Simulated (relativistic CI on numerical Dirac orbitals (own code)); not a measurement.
# Es XLV (Es⁴⁴⁺): levels and lines

Aim: the low levels of Es⁴⁴⁺, their labels and the strongest lines; further runs change one setting each.

Program: relativistic CI on numerical Dirac orbitals (own code) version 2. Level of theory: Dirac-Coulomb-Breit CI, KLI orbitals optimised for each configuration, model QED (radiative potential, 1s self-energy scaled to tabulated hydrogen-like ionisation energies). These are calculated values, not measurements, unless marked.

**1. The atom as given**

| Property | Result |
| --- | --- |
| ion | Es⁴⁴⁺ (Es XLV) |
| nuclear charge | 99 |
| electrons | 55 |
| isotope | A = 252 |
| first configuration typed | [Kr] 4d10 4f9 |

The outer shells:

first configuration typed
```
[Kr] core
4d [↑↓][↑↓][↑↓][↑↓][↑↓]
4f [↑↓][↑↓][↑ ][↑ ][↑ ][↑ ][↑ ]
```

**2. CI with the chosen configurations**

Settings of the run:

```ini
atom Es  Z=99  charge=44  electrons=55
nucleus A=252  rms_radius_fm=5.8505
hamiltonian dirac-coulomb  breit=on  qed=on  c_scale=1
orbitals kli  potential=per-configuration
slater_scale 1
correlation none
mixing on
configurations
  [Kr] 4d10 4f9
  [Kr] 4d9 4f10
  [Ar] 3d10 4s2 4p5 4d10 4f10
  [Kr] 4d10 4f7 5s2
  [Ar] 3d10 4s 4p6 4d10 4f10
  [Ar] 3d10 4p6 4d10 4f11
  [Ar] 3d10 4p6 4d10 4f10 5s
  [Ar] 3d10 4p6 4d10 4f9 5s2
end
```

The program writes no log. Results of the run, from its result record (rounded, main fields):

```text
{
  "status": "converged",
  "levels [i, E_cm, J2, conf, term, w_term, jj, w_jj, g, tau_s, breit_cm, qed_cm]": [
    [0, 0, 15, "4s2 4p6 4d10 4f9", "4I*", 0.3824, "4f7/2^3", 0.9225, 1.198, "-", 0, 0],
    [1, 35088.726, 9, "4s2 4p6 4d10 4f9", "4F*", 0.3724, "4f7/2^3", 0.9372, 1.207, "-", 3660, -10.43],
    [2, 47368.771, 11, "4s2 4p6 4d10 4f9", "4G*", 0.407, "4f7/2^3", 0.8911, 1.214, 9.779, 2667, 18.05],
    [3, 65326.284, 3, "4s2 4p6 4d10 4f9", "2P*", 0.2726, "4f7/2^3", 0.9535, 1.176, "-", 5836, -18.21],
    [4, 107042.02, 5, "4s2 4p6 4d10 4f9", "2D*", 0.2785, "4f7/2^3", 0.8709, 1.12, 0.03783, 5531, 28.69],
    [5, 121620.22, 7, "4s2 4p6 4d10 4f9", "2F*", 0.2945, "4f7/2^3", 0.7418, 1.174, 0.03504, 4510, 113.1],
    [6, 134310.05, 13, "4s2 4p6 4d10 4f9", "6H*", 0.5934, "4f5/2^5 4f7/2^4", 0.9248, 1.197, 1.135e-05, -3351, 532.3],
    [7, 148113.17, 15, "4s2 4p6 4d10 4f9", "6H*", 0.3851, "4f5/2^5 4f7/2^4", 0.8921, 1.112, 1.299e-05, -4306, 477.6],
    [8, 158531.74, 11, "4s2 4p6 4d10 4f9", "6F*", 0.4165, "4f5/2^5 4f7/2^4", 0.9058, 1.295, 2.855e-05, -2270, 538.6],
    [9, 165313.95, 7, "4s2 4p6 4d10 4f9", "4F*", 0.3288, "4f5/2^5 4f7/2^4", 0.9492, 1.125, 1.177e-05, -241.1, 517.6],
    [10, 167749.93, 9, "4s2 4p6 4d10 4f9", "6F*", 0.2727, "4f5/2^5 4f7/2^4", 0.9126, 1.162, 1.292e-05, -942.7, 537.7],
    [11, 178296.67, 17, "4s2 4p6 4d10 4f9", "4K*", 0.4654, "4f5/2^5 4f7/2^4", 0.9951, 1.101, 5.628e-05, -7314, 491.9],
    [12, 183006.07, 21, "4s2 4p6 4d10 4f9", "4M*", 0.5731, "4f5/2^5 4f7/2^4", 0.9699, 1.089, "-", -1.24e+04, 505.1],
    [13, 185023.17, 1, "4s2 4p6 4d10 4f9", "4D*", 0.5201, "4f5/2^5 4f7/2^4", 0.9581, 0.1933, 1.419e-05, 1175, 516.1],
    [14, 185999.75, 19, "4s2 4p6 4d10 4f9", "4L*", 0.4978, "4f5/2^5 4f7/2^4", 0.9814, 1.094, 0.2165, -9922, 498.4],
    [15, 189626.92, 5, "4s2 4p6 4d10 4f9", "4D*", 0.4051, "4f5/2^5 4f7/2^4", 0.9214, 1.29, 2.202e-05, 345.6, 533.9],
    [16, 207205.27, 13, "4s2 4p6 4d10 4f9", "4H*", 0.321, "4f5/2^5 4f7/2^4", 0.949, 1.082, 3.198e-05, -4644, 516.5],
    [17, 212297.8, 11, "4s2 4p6 4d10 4f9", "2I*", 0.2381, "4f5/2^5 4f7/2^4", 0.8737, 1.069, 1.688e-05, -2585, 502.5],
    [18, 214658.19, 9, "4s2 4p6 4d10 4f9", "2H*", 0.2585, "4f5/2^5 4f7/2^4", 0.8894, 1.055, 1.505e-05, -1368, 503.4],
    [19, 216348.09, 5, "4s2 4p6 4d10 4f9", "4G*", 0.2527, "4f5/2^5 4f7/2^4", 0.8635, 1.056, 1.73e-05, 510.8, 559.6],
    [20, 224906.13, 3, "4s2 4p6 4d10 4f9", "4P*", 0.3238, "4f5/2^5 4f7/2^4", 0.9523, 1.388, 1.552e-05, 835.4, 517.5],
    [21, 226448.64, 15, "4s2 4p6 4d10 4f9", "2K*", 0.3984, "4f5/2^5 4f7/2^4", 0.9603, 1.055, 0.0005655, -6489, 508.4],
    [22, 233524.1, 7, "4s2 4p6 4d10 4f9", "6P*", 0.2634, "4f5/2^5 4f7/2^4", 0.8028, 1.299, 4.192e-05, -279.7, 537.7],
    [23, 233996.25, 9, "4s2 4p6 4d10 4f9", "2H*", 0.362, "4f5/2^5 4f7/2^4", 0.9558, 0.9808, 0.0001558, -2797, 510.9],
    [24, 241712.65, 3, "4s2 4p6 4d10 4f9", "2D*", 0.3554, "4f5/2^5 4f7/2^4", 0.9211, 0.8172, 8.942e-05, -346.4, 509.1],
    [25, 243175.18, 5, "4s2 4p6 4d10 4f9", "2F*", 0.3179, "4f5/2^5 4f7/2^4", 0.9445, 0.9399, 0.0001296, -933, 500.7],
    [26, 245101.28, 7, "4s2 4p6 4d10 4f9", "4G*", 0.3149, "4f5/2^5 4f7/2^4", 0.8955, 1.052, 3.04e-05, -1186, 543.5],
    [27, 248834.7, 11, "4s2 4p6 4d10 4f9", "2H*", 0.2729, "4f5/2^5 4f7/2^4", 0.8173, 1.083, 4.107e-05, -3568, 571.5],
    [28, 258436.97, 13, "4s2 4p6 4d10 4f9", "2I*", 0.4225, "4f5/2^5 4f7/2^4", 0.9391, 1.046, 3.846e-05, -4211, 520.7],
    [29, 278663.82, 17, "4s2 4p6 4d10 4f9", "2L*", 0.4268, "4f5/2^5 4f7/2^4", 0.8074, 1.056, 0.0003385, -8433, 597.6],
    [30, 286975.35, 11, "4s2 4p6 4d10 4f9", "6H*", 0.2925, "4f5/2^4 4f7/2^5", 0.5656, 1.128, 8.297e-06, -4966, 813],
    [31, 294754.52, 13, "4s2 4p6 4d10 4f9", "4I*", 0.3302, "4f5/2^5 4f7/2^4", 0.815, 1.043, 6.104e-05, -5015, 592.5],
    [32, 295652.22, 7, "4s2 4p6 4d10 4f9", "2G*", 0.3159, "4f5/2^5 4f7/2^4", 0.6953, 1.003, 2.286e-05, 26.87, 522.5],
    [33, 300706.16, 11, "4s2 4p6 4d10 4f9", "4G*", 0.2306, "4f5/2^5 4f7/2^4", 0.5245, 1.12, 1.389e-05, -4657, 751.7],
    [34, 300829.08, 9, "4s2 4p6 4d10 4f9", "4G*", 0.392, "4f5/2^5 4f7/2^4", 0.8275, 1.098, 1.905e-05, -1502, 590.3],
    "... 165 more rows left out ..."
  ],
  "lines, the strongest and those to the lowest levels [upper, lower, type, S_au, A_per_s, branching]": [
    [5, 1, "M1", 0.01207, 26.36, 0.9238],
    [6, 0, "M1", 17.81, 8.314e+04, 0.944],
    [6, 2, "M1", 3.896, 4933, 0.056],
    [7, 0, "M1", 14.05, 7.696e+04, 0.9998],
    [8, 1, "M1", 5.604, 2.37e+04, 0.6766],
    [8, 2, "M1", 3.603, 1.113e+04, 0.3177],
    [9, 1, "M1", 11.23, 8.358e+04, 0.9836],
    [10, 1, "M1", 2.755, 1.735e+04, 0.2242],
    [10, 2, "M1", 12.44, 5.853e+04, 0.7564],
    [11, 0, "M1", 2.058, 1.748e+04, 0.9839],
    [16, 0, "M1", 1.439, 2.467e+04, 0.7888],
    [16, 2, "M1", 0.4277, 3365, 0.1076],
    [17, 1, "M1", 0.358, 4478, 0.0756],
    [17, 2, "M1", 5.378, 5.423e+04, 0.9155],
    [18, 1, "M1", 3.219, 5.028e+04, 0.7564],
    [18, 2, "M1", 1.121, 1.416e+04, 0.213],
    [21, 0, "M1", 0.03628, 710.2, 0.4016],
    [23, 2, "M1", 0.2844, 4987, 0.7771],
    [26, 1, "M1", 0.2214, 6916, 0.2102],
    [27, 2, "M1", 0.3089, 5678, 0.2332],
    [198, 12, "E1", 0.002068, 4.468e+09, 0.3734],
    [198, 14, "E1", 0.003188, 6.865e+09, 0.5737],
    [199, 11, "E1", 0.005931, 1.462e+10, 0.7101],
    [199, 12, "E1", 0.0005765, 1.414e+09, 0.06869],
    [199, 14, "E1", 0.0004772, 1.167e+09, 0.05668],
    [199, 29, "E1", 0.0006892, 1.528e+09, 0.07424],
    [199, 66, "E1", 0.0004338, 8.643e+08, 0.04199],
    [199, 80, "E1", 0.0004162, 7.959e+08, 0.03866]
  ],
  "n_levels_all": 2768,
  "total_energy [Ha]": -32724.157744,
  "configurations [conf, odd, states, E_av_cm, breit_Ha, qed_Ha, corr_Ha]": [
    ["4s2 4p6 4d10 4f9", 1, 2002, 456081, 48.55, 35.15, "-"],
    ["4s2 4p6 4d9 4f10", 0, 10010, 3.83205e+06, 48.49, 35.15, "-"],
    ["4s2 4p5 4d10 4f10", 1, 6006, 7.63494e+06, 48.38, 35.12, "-"],
    ["4s2 4p6 4d10 4f7 5s2", 1, 3432, 6.48229e+06, 48.65, 35.28, "-"],
    ["4s 4p6 4d10 4f10", 0, 2002, 1.12427e+07, 48.4, 35, "-"],
    ["4p6 4d10 4f11", 1, 364, 2.20611e+07, 48.24, 34.85, "-"],
    ["4p6 4d10 4f10 5s", 0, 2002, 2.50251e+07, 48.28, 34.91, "-"],
    ["4p6 4d10 4f9 5s2", 1, 2002, 2.81151e+07, 48.33, 34.97, "-"]
  ],
  "radial 4s2 4p6 4d10 4f9 [Ha, bohr]": {"<r^-3>(4f)": 117.35, "<r^1>(4f)": 0.28319, "<r^2>(4f)": 0.091478, "<r^4>(4f)": 0.013435, "<r^6>(4f)": 0.002905, "F2(4f,4f)": 1.6997, "F4(4f,4f)": 1.1114, "F6(4f,4f)": 0.81393, "zeta(4f)": 0.20843},
  "radial 4s2 4p6 4d9 4f10 [Ha, bohr]": {"<r^-3>(4d)": 522.75, "<r^1>(4d)": 0.30193, "<r^2>(4d)": 0.10447, "<r^4>(4d)": 0.01618, "zeta(4d)": 1.0313, "<r^-3>(4f)": 117.06, "<r^1>(4f)": 0.28351, "<r^2>(4f)": 0.091697, "<r^4>(4f)": 0.013502, "<r^6>(4f)": 0.0029275, "F2(4f,4f)": 1.6974, "F4(4f,4f)": 1.1098, "F6(4f,4f)": 0.8127, "F2(4d,4f)": 1.516, "F4(4d,4f)": 0.98416, "G1(4d,4f)": 1.5571, "G3(4d,4f)": 1.0712, "G5(4d,4f)": 0.78613, "zeta(4f)": 0.20712},
  "ionisation_energy [eV]": 2203.59
}
```

It took 1.5 s on 1 thread, shared host.

The same levels in spectroscopic notation (° marks odd parity):

| level | energy (cm⁻¹) | LS purity (%) | jj purity (%) | radiative lifetime (s) |
| --- | --- | --- | --- | --- |
| 4f9 [4f7/2^3] J=15/2° | 0.0 | 38 | 92 | - |
| 4f9 [4f7/2^3] J=9/2° | 35089 | 37 | 94 | - |
| 4f9 [4f7/2^3] J=11/2° | 47369 | 41 | 89 | 9.8 |
| 4f9 [4f7/2^3] J=3/2° | 65326 | 27 | 95 | - |
| 4f9 [4f7/2^3] J=5/2° | 107042 | 28 | 87 | 0.038 |
| 4f9 [4f7/2^3] J=7/2° | 121620 | 29 | 74 | 0.035 |
| 4f9 [4f5/2^5 4f7/2^4] J=13/2° | 134310 | 59 | 92 | 1.1e-05 |
| 4f9 [4f5/2^5 4f7/2^4] J=15/2° | 148113 | 39 | 89 | 1.3e-05 |
| 4f9 [4f5/2^5 4f7/2^4] J=11/2° | 158532 | 42 | 91 | 2.9e-05 |
| 4f9 [4f5/2^5 4f7/2^4] J=7/2° | 165314 | 33 | 95 | 1.2e-05 |
| 4f9 [4f5/2^5 4f7/2^4] J=9/2° | 167750 | 27 | 91 | 1.3e-05 |
| 4f9 [4f5/2^5 4f7/2^4] J=17/2° | 178297 | 47 | 100 | 5.6e-05 |
| 4f9 [4f5/2^5 4f7/2^4] J=21/2° | 183006 | 57 | 97 | - |
| 4f9 [4f5/2^5 4f7/2^4] J=1/2° | 185023 | 52 | 96 | 1.4e-05 |

Where the configurations lie:

| configuration | levels among the lowest 60 | parity | lowest (cm⁻¹) | highest (cm⁻¹) |
| --- | --- | --- | --- | --- |
| 4f9 | 60 | odd | 0.0 | 361177 |

The strongest allowed lines among the lowest 200 of 2768 levels, ranked by gA:

| upper | lower | wavelength (nm) | A (1/s) |
| --- | --- | --- | --- |
| 4d9 4f10 [4d5/2^5 4f7/2^4] J=19/2 | 4f9 [4f5/2^5 4f7/2^4] J=17/2° | 3.451 | 1.46e+10 |
| 4d9 4f10 [4d5/2^5 4f7/2^4] J=21/2 | 4f9 [4f5/2^5 4f7/2^4] J=19/2° | 3.497 | 6.87e+09 |
| 4d9 4f10 [4d5/2^5 4f7/2^4] J=21/2 | 4f9 [4f5/2^5 4f7/2^4] J=21/2° | 3.493 | 4.47e+09 |
| 4d9 4f10 [4d5/2^5 4f7/2^4] J=19/2 | 4f9 [4f5/2^5 4f7/2^4] J=17/2° (ii) | 3.575 | 1.53e+09 |
| 4d9 4f10 [4d5/2^5 4f7/2^4] J=19/2 | 4f9 [4f5/2^5 4f7/2^4] J=21/2° | 3.457 | 1.41e+09 |
| 4d9 4f10 [4d5/2^5 4f7/2^4] J=19/2 | 4f9 [4f5/2^5 4f7/2^4] J=19/2° | 3.460 | 1.17e+09 |
| 4d9 4f10 [4d5/2^5 4f7/2^4] J=19/2 | 4f9 [4f5/2^4 4f7/2^5] J=17/2° (ii) | 3.705 | 8.64e+08 |
| 4d9 4f10 [4d5/2^5 4f7/2^4] J=19/2 | 4f9 [4f5/2^4 4f7/2^5] J=17/2° (iii) | 3.756 | 7.96e+08 |
| 4d9 4f10 [4d5/2^5 4f7/2^4] J=21/2 | 4f9 [4f5/2^4 4f7/2^5] J=19/2° | 3.684 | 6.09e+08 |
| 4d9 4f10 [4d5/2^5 4f7/2^4] J=19/2 | 4f9 [4f5/2^4 4f7/2^5] J=17/2° | 3.641 | 7.15e+07 |

(Part 1 of 2 ends here.)
